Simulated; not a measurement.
# LuPW: from a guess to a relaxed structure, part 2 of 2

The task: take a trial cell of LuPW to zero force and stress.

DFT PBE, scalar-relativistic, plane waves, PAW. Earlier steps stand in the parts before.

## Step 4: Full relaxation

The end of the coarse run is made exact in the group found at a tolerance of 0.06 Å and reduced to its primitive cell.

The input, input.yaml:

```yaml
crystal:
  lattice:
    - [4.1276456104, 0.0, 0.0]
    - [-2.0638228052, 3.5746459564, 0.0]
    - [0.0, 0.0, 3.8774537665]
  atoms:
    - { symbol: Lu, position: [0.6666666667, 0.3333333333, 0.0] }
    - { symbol: P, position: [0.0, 0.0, 0.5] }
    - { symbol: W, position: [0.3333333333, 0.6666666667, 0.5] }
basis:
  ecutwfc: 420
kpoints:
  mp_grid: { grid: [15, 15, 12] }
hamiltonian:
  xc: pbe
scf:
  occupations: { method: gaussian, width: 0.1 }
output:
  forces: true
  stress: true
  eigenvalues: true
relax:
  adjacent_minimum: "off"
  f_tol: 0.01
  max_steps: 80
  cell: { stress_tol: 0.05 }
```

The run is started by

```sh
$ dft run input.yaml --threads 1 --pin off --max-ram 2048MiB --backend cpu --events-out ev --progress --plain --runs-dir out
```

Standard output:

```text
Warning: RAYON_NUM_THREADS=1 ignored (pool sized by the plan → 1); use --threads N
Engine: dft, x86_64-unknown-linux-gnu
Pseudopotentials: kind: paw
Pseudopotential: Lu, paw, valence charge 25, recommended cutoff 420 eV (normal), Lu.paw
Pseudopotential: P, paw, valence charge 5, recommended cutoff 420 eV (normal), P.paw
Pseudopotential: W, paw, valence charge 14, recommended cutoff 420 eV (normal), W.paw
Functional definition: PBE
  parameter kappa = 0.804
  parameter beta = 0.06672455060314922
  exchange = pbe_x(kappa = kappa, mu = beta*pi^2/3)
  correlation = pbe_c(beta = beta)
Crystal: 3 atoms, lattice volume = 57.211 Å³
Basis set: ecut = 420 eV, 1141 PW (Γ), exchange–correlation on 60×60×54 points (8 copies of the dense FFT grid, shifted against one another)
Bands: 27, of which v1, the nominal top of the filled ones, is band 22 counted from 1 (21 counted from 0)
Symmetry: 12 space group operations
Space group: P-6m2 (ITA 187), of the structure as read, at distance tolerance 3.9e-5 Å
k-points: 189 of 2700 (time reversal used)
Non-local potential: Lu, projectors of the file, l = 0: 3, l = 1: 2, l = 2: 2, l = 3: 3
Non-local potential: P, projectors of the file, l = 0: 2, l = 1: 2, l = 2: 2
Non-local potential: W, projectors of the file, l = 0: 3, l = 1: 2, l = 2: 2, l = 3: 1
PAW form: soft (Blöchl's): semilocal exchange-correlation on the pseudo side does not see the compensation charge
PAW one-centre angular grid: Lu, 590 points (default); XC on 64 Gauss nodes
PAW one-centre angular grid: P, 110 points (default); XC on 64 Gauss nodes
PAW one-centre angular grid: W, 590 points (default); XC on 64 Gauss nodes
Initial density: superposition of atomic densities (neutral atoms: chi_scale 0, normalization atom), corrected by the library's trained network
Initial wavefunctions: pseudopotential atomic-orbital guess
Functional: x = pbe(κ = 0.804, μ = 0.2195149727645171), c = pbe(β = 0.06672455060314922)
SCF iter   1: F=—  HF=-25873.749082 eV  |F-HF|=—  |Δ(HF+E_count)|=         —  Δρ=6.74e-3  dr2=5.51e-2  ethr=1.77e-3  ⟨swp⟩=6.2  Hψ=29148  notcnv=0
preconditioner: auto → Kerker (q_TF=auto, 2.611 Å⁻¹)  [metal: Δε(μ)=0.011 eV  Ē_g=10.750 eV  σ=0.100 eV  W_gap=0.06  n_scr=20 (ndim 8)  ℏωp=28.6 eV  f_vac=0.000  D(μ)=1.86/eV (n_scr^D=20)]
SCF iter   2: F=—  HF=-25873.739310 eV  |F-HF|=—  |Δ(HF+E_count)|=   9.77e-3  Δρ=2.89e-3  dr2=9.18e-3  ethr=1.25e-4  ⟨swp⟩=2.0  Hψ=7932  notcnv=0  defer=1
SCF iter   3: F=—  HF=-25873.737865 eV  |F-HF|=—  |Δ(HF+E_count)|=   1.45e-3  Δρ=1.22e-3  dr2=1.45e-3  ethr=2.09e-5  ⟨swp⟩=2.0  Hψ=7598  notcnv=0  defer=1
SCF iter   4: F=—  HF=-25873.737849 eV  |F-HF|=—  |Δ(HF+E_count)|=   1.56e-5  Δρ=7.46e-4  dr2=3.61e-4  ethr=3.30e-6  ⟨swp⟩=2.1  Hψ=9518  notcnv=0  defer=1
SCF iter   5: F=—  HF=-25873.737501 eV  |F-HF|=—  |Δ(HF+E_count)|=   3.49e-4  Δρ=3.09e-4  dr2=5.88e-5  ethr=8.21e-7  ⟨swp⟩=3.0  Hψ=10201  notcnv=0  defer=1
SCF iter   6: F=—  HF=-25873.737507 eV  |F-HF|=—  |Δ(HF+E_count)|=   6.41e-6  Δρ=1.53e-4  dr2=2.48e-5  ethr=1.34e-7  ⟨swp⟩=2.3  Hψ=9253  notcnv=0  defer=1
SCF iter   7: F=—  HF=-25873.737502 eV  |F-HF|=—  |Δ(HF+E_count)|=   4.72e-6  Δρ=3.46e-5  dr2=9.74e-7  ethr=5.63e-8  ⟨swp⟩=2.0  Hψ=8126  notcnv=0  defer=1
SCF iter   8: F=-25873.737502 eV  HF=-25873.737502 eV  |F-HF|=9.87e-9  |Δ(HF+E_count)|=   6.81e-8  Δρ=5.81e-6  dr2=2.54e-8  ethr=2.27e-10  ⟨swp⟩=9.9  Hψ=38888  notcnv=0
SCF 1 converged in 8 iterations: F = -25873.737502 eV  dr2 = 2.54e-8
relax step   1: F+E_penalty+E_count = -25873.73750220 eV  Δ(F+E_penalty+E_count) = +0.000e0 eV  max|allowed force component| = 3.701e-16 eV/Å  Δτ_max = 0.0000 Å  P = -0.029 GPa  Ω = 57.211 Å³  (8 SCF iters, dr2 threshold 1.00e-7 eV, accepted)
Crystal: 3 atoms, lattice volume = 57.034 Å³
Initial density: handed on by an earlier stage of this run
Initial wavefunctions: those handed on with the density
iter 1 solved again at ethr=7.64e-7 eV; its pass at ethr=3.10e-3 eV (dr2=3.36e-4 eV) is discarded
SCF iter   1: F=—  HF=-25873.737841 eV  |F-HF|=—  |Δ(HF+E_count)|=         —  Δρ=4.82e-4  dr2=2.46e-4  ethr=7.64e-7  ⟨swp⟩=3.0  Hψ=33532  notcnv=0
preconditioner: auto → Kerker (q_TF=auto, 2.613 Å⁻¹)  [metal: Δε(μ)=0.004 eV  Ē_g=10.781 eV  σ=0.100 eV  W_gap=0.02  n_scr=20 (ndim 8)  ℏωp=28.7 eV  f_vac=0.000  D(μ)=1.95/eV (n_scr^D=20)]
SCF iter   2: F=—  HF=-25873.737805 eV  |F-HF|=—  |Δ(HF+E_count)|=   3.66e-5  Δρ=2.45e-4  dr2=5.77e-5  ethr=5.59e-7  ⟨swp⟩=2.0  Hψ=5831  notcnv=0
SCF iter   3: F=—  HF=-25873.737792 eV  |F-HF|=—  |Δ(HF+E_count)|=   1.23e-5  Δρ=6.10e-5  dr2=3.22e-6  ethr=1.31e-7  ⟨swp⟩=2.0  Hψ=8049  notcnv=0
SCF iter   4: F=—  HF=-25873.737792 eV  |F-HF|=—  |Δ(HF+E_count)|=   1.29e-7  Δρ=4.33e-5  dr2=8.03e-7  ethr=7.32e-9  ⟨swp⟩=3.6  Hψ=12613  notcnv=0
SCF iter   5: F=-25873.737791 eV  HF=-25873.737792 eV  |F-HF|=2.67e-7  |Δ(HF+E_count)|=   7.57e-7  Δρ=1.42e-5  dr2=1.87e-7  ethr=5.92e-10  ⟨swp⟩=9.9  Hψ=35290  notcnv=0
SCF 2 converged in 5 iterations: F = -25873.737791 eV  dr2 = 1.87e-7
relax step   2: F+E_penalty+E_count = -25873.73779134 eV  Δ(F+E_penalty+E_count) = -2.891e-4 eV  max|allowed force component| = 1.419e-16 eV/Å  Δτ_max = 0.0000 Å  P = +0.126 GPa  Ω = 57.034 Å³  energy of the carried Pulay correction = +5.454e-5 eV  (5 SCF iters, dr2 threshold 2.60e-7 eV, accepted)
Crystal: 3 atoms, lattice volume = 57.121 Å³
iter 1 solved again at ethr=1.37e-8 eV; its pass at ethr=3.10e-3 eV (dr2=6.05e-6 eV) is discarded
SCF iter   1: F=—  HF=-25873.737770 eV  |F-HF|=—  |Δ(HF+E_count)|=         —  Δρ=8.42e-5  dr2=4.52e-6  ethr=1.37e-8  ⟨swp⟩=3.2  Hψ=33906  notcnv=0
preconditioner: auto → Kerker (q_TF=auto, 2.612 Å⁻¹)  [metal: Δε(μ)=0.003 eV  Ē_g=10.775 eV  σ=0.100 eV  W_gap=0.02  n_scr=20 (ndim 8)  ℏωp=28.6 eV  f_vac=0.000  D(μ)=1.94/eV (n_scr^D=20)]
SCF iter   2: F=—  HF=-25873.737778 eV  |F-HF|=—  |Δ(HF+E_count)|=   8.14e-6  Δρ=4.86e-5  dr2=1.76e-6  ethr=1.03e-8  ⟨swp⟩=2.0  Hψ=7303  notcnv=0
SCF iter   3: F=—  HF=-25873.737778 eV  |F-HF|=—  |Δ(HF+E_count)|=   2.31e-7  Δρ=2.53e-5  dr2=3.22e-7  ethr=4.00e-9  ⟨swp⟩=2.8  Hψ=10053  notcnv=0
SCF iter   4: F=—  HF=-25873.737777 eV  |F-HF|=—  |Δ(HF+E_count)|=   2.50e-7  Δρ=1.10e-5  dr2=1.07e-7  ethr=7.32e-10  ⟨swp⟩=3.4  Hψ=11814  notcnv=0
SCF iter   5: F=-25873.737777 eV  HF=-25873.737777 eV  |F-HF|=1.61e-9  |Δ(HF+E_count)|=   1.75e-8  Δρ=4.48e-6  dr2=1.38e-8  ethr=1.06e-10  ⟨swp⟩=7.2  Hψ=28448  notcnv=0
SCF 3 converged in 5 iterations: F = -25873.737777 eV  dr2 = 1.38e-8
relax step   3: F+E_penalty+E_count = -25873.73777730 eV  Δ(F+E_penalty+E_count) = +1.404e-5 eV  max|allowed force component| = 1.141e-16 eV/Å  Δτ_max = 0.0000 Å  P = -0.077 GPa  Ω = 57.121 Å³  energy of the carried Pulay correction = +2.631e-5 eV  (5 SCF iters, dr2 threshold 4.68e-8 eV, accepted)
Crystal: 3 atoms, lattice volume = 57.095 Å³
iter 1 solved again at ethr=1.62e-9 eV; its pass at ethr=3.10e-3 eV (dr2=7.11e-7 eV) is discarded
SCF iter   1: F=—  HF=-25873.737785 eV  |F-HF|=—  |Δ(HF+E_count)|=         —  Δρ=3.00e-5  dr2=4.12e-7  ethr=1.62e-9  ⟨swp⟩=3.7  Hψ=35132  notcnv=0
preconditioner: auto → Kerker (q_TF=auto, 2.612 Å⁻¹)  [metal: Δε(μ)=0.003 eV  Ē_g=10.776 eV  σ=0.100 eV  W_gap=0.02  n_scr=20 (ndim 8)  ℏωp=28.7 eV  f_vac=0.000  D(μ)=1.94/eV (n_scr^D=20)]
SCF iter   2: F=—  HF=-25873.737794 eV  |F-HF|=—  |Δ(HF+E_count)|=   9.08e-6  Δρ=1.87e-5  dr2=1.84e-7  ethr=9.35e-10  ⟨swp⟩=1.3  Hψ=5975  notcnv=0
SCF iter   3: F=—  HF=-25873.737794 eV  |F-HF|=—  |Δ(HF+E_count)|=   7.77e-9  Δρ=7.32e-6  dr2=2.09e-8  ethr=5.65e-11  ⟨swp⟩=6.6  Hψ=35579  notcnv=0
SCF iter   4: F=-25873.737794 eV  HF=-25873.737794 eV  |F-HF|=1.89e-9  |Δ(HF+E_count)|=   4.10e-8  Δρ=3.11e-6  dr2=5.20e-9  ethr=4.76e-11  ⟨swp⟩=6.9  Hψ=26020  notcnv=0
SCF 4 converged in 4 iterations: F = -25873.737794 eV  dr2 = 5.20e-9
relax step   4: F+E_penalty+E_count = -25873.73779430 eV  Δ(F+E_penalty+E_count) = -1.700e-5 eV  max|allowed force component| = 2.344e-16 eV/Å  Δτ_max = 0.0000 Å  P = -0.000 GPa  Ω = 57.095 Å³  energy of the carried Pulay correction = +3.492e-5 eV  (4 SCF iters, dr2 threshold 2.49e-8 eV, accepted)
Initial wavefunctions: pseudopotential atomic-orbital guess (no wavefunctions were taken with the density)
iter 1 solved again at ethr=8.48e-8 eV; its pass at ethr=3.10e-3 eV (dr2=3.73e-5 eV) is discarded
SCF iter   1: F=—  HF=-25873.737754 eV  |F-HF|=—  |Δ(HF+E_count)|=         —  Δρ=6.25e-6  dr2=6.75e-9  ethr=8.48e-8  ⟨swp⟩=4.7  Hψ=48777  notcnv=0
eigensolver tolerance schedule: the retry pair's looser diagonalisation over-reported the residual by 5530.58 of it (diagonalisation noise at 0.18 of the residual, at the tolerance the schedule requests for it); recorded, not acted on — ethr = c·dr2/N_el stays at c = 1.0e-1
SCF iter   2: F=—  HF=-25873.737763 eV  |F-HF|=—  |Δ(HF+E_count)|=   9.24e-6  Δρ=3.61e-6  dr2=2.98e-9  ethr=1.53e-11  ⟨swp⟩=4.2  Hψ=16830  notcnv=0
SCF iter   3: F=—  HF=-25873.737763 eV  |F-HF|=—  |Δ(HF+E_count)|=  9.53e-10  Δρ=2.14e-6  dr2=1.41e-9  ethr=6.77e-12  ⟨swp⟩=2.3  Hψ=9016  notcnv=0
SCF iter   4: F=—  HF=-25873.737763 eV  |F-HF|=—  |Δ(HF+E_count)|=  4.91e-10  Δρ=6.64e-7  dr2=2.14e-10  ethr=3.21e-12  ⟨swp⟩=2.0  Hψ=9088  notcnv=0
SCF iter   5: F=—  HF=-25873.737763 eV  |F-HF|=—  |Δ(HF+E_count)|=  3.64e-12  Δρ=2.75e-7  dr2=4.40e-11  ethr=1.00e-12  ⟨swp⟩=2.2  Hψ=8103  notcnv=0
SCF iter   6: F=-25873.737763 eV  HF=-25873.737763 eV  |F-HF|=1.46e-11  |Δ(HF+E_count)|=  2.18e-11  Δρ=1.04e-7  dr2=6.06e-12  ethr=1.00e-12  ⟨swp⟩=8.9  Hψ=36017  notcnv=0
SCF 5 converged in 6 iterations: F = -25873.737763 eV  dr2 = 6.06e-12
relax step   5: F+E_penalty+E_count = -25873.73776325 eV  Δ(F+E_penalty+E_count) = +3.106e-5 eV  max|allowed force component| = 1.974e-16 eV/Å  Δτ_max = 0.0000 Å  P = -0.001 GPa  Ω = 57.095 Å³  stress off target by 1.63e-3 GPa  SCF on the basis re-selected at this cell (its energy is not comparable with the rows above)  (6 SCF iters)
basis re-selected at this cell: Δ(F+E_penalty+E_count) = +3.106e-5 eV, ΔP = -0.001 GPa vs the last step (what re-selecting the basis moved, of the pressure what is left beyond the Pulay correction that the steps carried, after the strain that the cell walked since its last selection, with what the two solves' SCF thresholds leave and, on support functions, any second-order correction that the steps lacked; it is no measure of the basis error at this ecutwfc). This SCF's stress stands 1.63e-3 GPa from its target on what of the cell is left free (relax.cell.stress_tol is 5.00e-2 GPa) and its largest allowed force component is 1.97e-16 eV/Å (relax.f_tol is 1.00e-2 eV/Å): within both
SCF converged after 6 iterations
Free energy (F): -25873.737763 eV
Harris-Foulkes:  -25873.737763 eV  (|F-HF|=1.46e-11)
Internal energy: -25873.728066 eV  (E = F + TS)
E sigma→0 (E₀):  -25873.732915 eV
Entropy (-TS):   -0.009697 eV (-3.232 meV/atom)
Fermi energy:    16.059350 eV
--- Per-component energies (eV) ---
  E_band       = -67.279816
  E_kinetic    = 943.828322
  E_local      = -7723.186285  (includes V_loc(G=0)·N_el)
  E_nonlocal   = 611.415675
  E_hartree    = 3220.483215
  E_xc         = -548.168302
  E_vxc        = -560.028165  (∫ρ·V_xc dr)
  E_paw        = -16506.330642  (= ΣΔE_a)
  E_vpaw       = 219.724330  (= ΣTr[D̂ρ^β])
  E_aug_tail   = -0.000022  (compensation charges beyond the density's cutoff)
  E_ewald      = -5871.770027
  E_smearing   = -0.009697  (= −TS)
  E_closure    = -0.000000  (closes the sum)
  Σ components = -25873.737763   (vs F -25873.737763, Δ=0.00e0)
--- Forces (eV/Å), atoms counted from 1 ---
  atom   1  Lu    -0.00000000    -0.00000000    -0.00000000
  atom   2  P      0.00000000    -0.00000000    -0.00000000
  atom   3  W      0.00000000    -0.00000000    -0.00000000
  max |Σ_I F_I| component: 7.59e-16 eV/Å
--- Stress (GPa, compression-positive) ---
       -0.000302      -0.000000      -0.000000
        0.000000      -0.000302      -0.000000
       -0.000000      -0.000000      -0.001632
  P = ⅓ Tr σ = -0.0007 GPa (-0.007 kbar)
--- Band table (eV; the first three rows and the last of 189) ---
  k-point 0: bands = ["-57.4253", "-40.0238", "-21.8481", "-21.8481", "-21.6001", "-10.7517", "-10.6865", "-10.6865", "3.5569", "10.8612", "10.8612", "11.1642", "11.1680", "11.1691", "11.1691", "11.2350", "11.4548", "11.4548", "12.6675", "14.4290", "15.5927", "15.7818", "15.7818", "17.4342", "17.4342", "19.6726", "19.6726"]
  k-point 1: bands = ["-57.4253", "-40.0237", "-21.8479", "-21.8479", "-21.6013", "-10.7601", "-10.6861", "-10.6861", "3.6061", "10.8597", "10.8597", "11.1642", "11.1683", "11.1709", "11.1709", "11.2350", "11.4439", "11.4439", "12.4845", "14.5515", "15.6848", "15.6848", "15.7114", "17.3812", "17.3812", "19.9516", "19.9516"]
  k-point 2: bands = ["-57.4252", "-40.0233", "-21.8473", "-21.8473", "-21.6047", "-10.7828", "-10.6850", "-10.6850", "3.7448", "10.8556", "10.8556", "11.1528", "11.1761", "11.1761", "11.1781", "11.2351", "11.4159", "11.4159", "12.0275", "14.8978", "15.3975", "15.3975", "16.0582", "17.3977", "17.3977", "20.5714", "20.5714"]
  k-point 188: bands = ["-57.4247", "-40.0202", "-21.8656", "-21.8630", "-21.6212", "-10.8399", "-10.7308", "-10.7108", "5.2781", "10.3009", "11.1746", "11.1903", "11.1909", "11.1924", "11.1967", "11.2127", "11.2222", "11.3060", "12.6540", "13.5761", "14.4193", "16.0765", "16.1802", "17.1196", "17.1599", "20.8425", "20.9099"]
--- Relaxed structure (4 steps of the walk, 4 accepted, 1 SCFs on fresh bases) ---
  F+E_penalty+E_count = -25873.73776325 eV   max|allowed force component| = 1.974e-16 eV/Å   (the final SCF, on the basis selected at the relaxed cell)
  cell:  # Å, volume = 57.0953 Å³
    - [4.1313369235320945, 5.5015398811798325e-34, 0.0]
    - [-2.0656684617660472, 3.577842727371443, 0.0]
    - [0.0, 0.0, 3.8626805725221565]
  atoms:
    - { symbol: Lu, position: [0.6666666666666666, 0.3333333333333333, 0.0] }
    - { symbol: P, position: [-1.2293433540820912e-33, -2.29278702685075e-33, 0.5] }
    - { symbol: W, position: [0.3333333333333333, 0.6666666666666666, 0.5] }
```

It took 2.2 min on 1 thread of Intel Xeon Platinum 8375C at 2.90GHz (Ice Lake), shared host; peak memory 0.64 GiB.

Relaxation path:

| step | energy from step 1 (eV/cell) | largest force component (eV/Å) | pressure (GPa) | volume (Å³) |
| --- | --- | --- | --- | --- |
| 1 | 0.0000 | 0.0000 | -0.03 | 57.21 |
| 2 | -0.0003 | 0.0000 | 0.13 | 57.03 |
| 3 | -0.0003 | 0.0000 | -0.08 | 57.12 |
| 4 | -0.0003 | 0.0000 | 0.00 | 57.10 |
| 5 | -0.0003 | 0.0000 | 0.00 | 57.10 |

Step 1 is the start. Step 5 repeats the geometry before it on a plane-wave basis chosen anew for that cell, so its energy need not be comparable with the rows above.

|  | before | after | change |
| --- | --- | --- | --- |
| a (Å) | 4.128 | 4.131 | +0.1 % |
| b (Å) | 4.128 | 4.131 | +0.1 % |
| c (Å) | 3.877 | 3.863 | -0.4 % |
| volume (Å³/atom) | 19.07 | 19.03 | -0.2 % |
| shortest distance (Å) | 2.383 | 2.385 | +0.1 % |
| space group (0.01 Å) | P-6m2 | P-6m2 | same |

The run keeps the 12 symmetry operations of the start, so it could not have lowered the symmetry.

## Step 5: A further run, with the input changed

The input, input.yaml:

```yaml
crystal:
  lattice:
    - [4.1313369235, 0.0, 0.0]
    - [-2.0656684618, 3.5778427274, 0.0]
    - [0.0, 0.0, 3.8626805725]
  atoms:
    - { symbol: Lu, position: [0.6666666667, 0.3333333333, 0.0] }
    - { symbol: P, position: [0.0, 0.0, 0.5] }
    - { symbol: W, position: [0.3333333333, 0.6666666667, 0.5] }
basis:
  ecutwfc: 420
  ecutrho_ratio: 1
kpoints:
  mp_grid: { grid: [15, 15, 12] }
hamiltonian:
  xc: pbe
scf:
  occupations: { method: gaussian, width: 0.1 }
  max_iter: 60
output:
  forces: true
  eigenvalues: true
  stress: true
```

The run is started by

```sh
$ dft run input.yaml --threads 1 --pin off --max-ram 2048MiB --backend cpu --events-out ev --progress --plain --runs-dir out
```

Standard output, cut to the lines that bear on the results:

```text
Warning: basis.ecutrho_ratio = 1 (ecutrho = 420 eV) is below the records' recommended 1680 eV
settings of this run that can trade accuracy for cost: basis.ecutrho_ratio < 4. Do not mix this run's numbers with those of runs without the same settings; the input reference describes each key
Warning: RAYON_NUM_THREADS=1 ignored (pool sized by the plan → 1); use --threads N
[...]
Pseudopotentials: kind: paw
Pseudopotential: Lu, paw, valence charge 25, recommended cutoff 420 eV (normal), Lu.paw
Pseudopotential: P, paw, valence charge 5, recommended cutoff 420 eV (normal), P.paw
Pseudopotential: W, paw, valence charge 14, recommended cutoff 420 eV (normal), W.paw
Functional definition: PBE
[...]
Crystal: 3 atoms, lattice volume = 57.095 Å³
Basis set: ecut = 420 eV, 1141 PW (Γ), exchange–correlation on 40×40×40 points (8 copies of the dense FFT grid, shifted against one another)
[...]
SCF iter   8: F=-25874.213818 eV  HF=-25874.213818 eV  |F-HF|=4.15e-8  |Δ(HF+E_count)|=   1.03e-7  Δρ=9.76e-6  dr2=8.83e-8  ethr=2.27e-10  ⟨swp⟩=11.4  Hψ=35495  notcnv=0
[...]
SCF converged after 8 iterations
Free energy (F): -25874.213818 eV
[...]
E sigma→0 (E₀):  -25874.209067 eV
Entropy (-TS):   -0.009503 eV (-3.168 meV/atom)
Fermi energy:    16.079178 eV
[...]
--- Forces (eV/Å), atoms counted from 1 ---
  atom   1  Lu    -0.00000000     0.00000000     0.00000000
  atom   2  P     -0.00000000     0.00000000     0.00000000
  atom   3  W     -0.00000000     0.00000000     0.00000000
[...]
--- Stress (GPa, compression-positive) ---
        8.086328      -0.000000       0.000000
       -0.000000       8.086328       0.000000
        0.000000       0.000000       7.796873
  P = ⅓ Tr σ = 7.9898 GPa (79.898 kbar)
--- Band table (eV; the first three rows and the last of 189) ---
[... band rows left out ...]
[...]
settings of this run that can trade accuracy for cost: basis.ecutrho_ratio < 4. Do not mix this run's numbers with those of runs without the same settings; the input reference describes each key
```

It took 21 s on 1 thread of Intel Xeon Platinum 8375C at 2.90GHz (Ice Lake), shared host; peak memory 0.59 GiB.

## Step 6: Checking the result

The program finished normally, with warnings (cutoff below recommended). Its log warns: «basis.ecutrho_ratio = 1 (ecutrho = 420 eV) is below the records' recommended 1680 eV»

Look at the input: basis.ecutrho_ratio is 1. The grid or cutoff for the density and potential is too coarse for the wavefunction basis: a density holds Fourier components up to twice the waves' wavevector.

To undo it: delete basis.ecutrho_ratio (the default then holds).

```csv
run,ending,energy change,pressure (GPa),gap (eV),force (eV/Å),cycles,time
step 4,converged,0,0.0,0.00,0.00,-,2.2 min
altered,converged,-158.7 meV/atom,8.0,0.00,0.00,8,21 s
```

Changing the numerical grids moves the energy by -158.7 meV/atom, and the pressure goes from 0.0 to 8.0 GPa. The log warns that the cutoff is under what these potentials recommend, so the shift holds truncation error.

## Step 7: Summary of results

What follows sums up all 2 parts. Changes of volume or cell count from the first structure of part 1.

```
                              quantity                                                                       value
symmetry at the end (tolerance 0.05 Å)                                                 space group P-6m2 (No. 187)
                     conventional cell  a = 4.131 Å, b = 4.131 Å, c = 3.863 Å, α = 90.00°, β = 90.00°, γ = 120.00°
                                volume                                                               19.03 Å³/atom
     energy over the elements, black P                                                               -0.27 eV/atom
                       gap on the mesh                                                                none (metal)
```

**Reading.** The space group P-6m2 (No. 187) is kept, and the volume per atom grows by 3.8 % from the first guess. A negative formation energy is needed for stability but isn't enough; other structures and compounds were not set against it here. No finished test with a distortion of lower symmetry is shown, so the end may be a saddle point. The runs treat Lu, W without spin-orbit coupling.
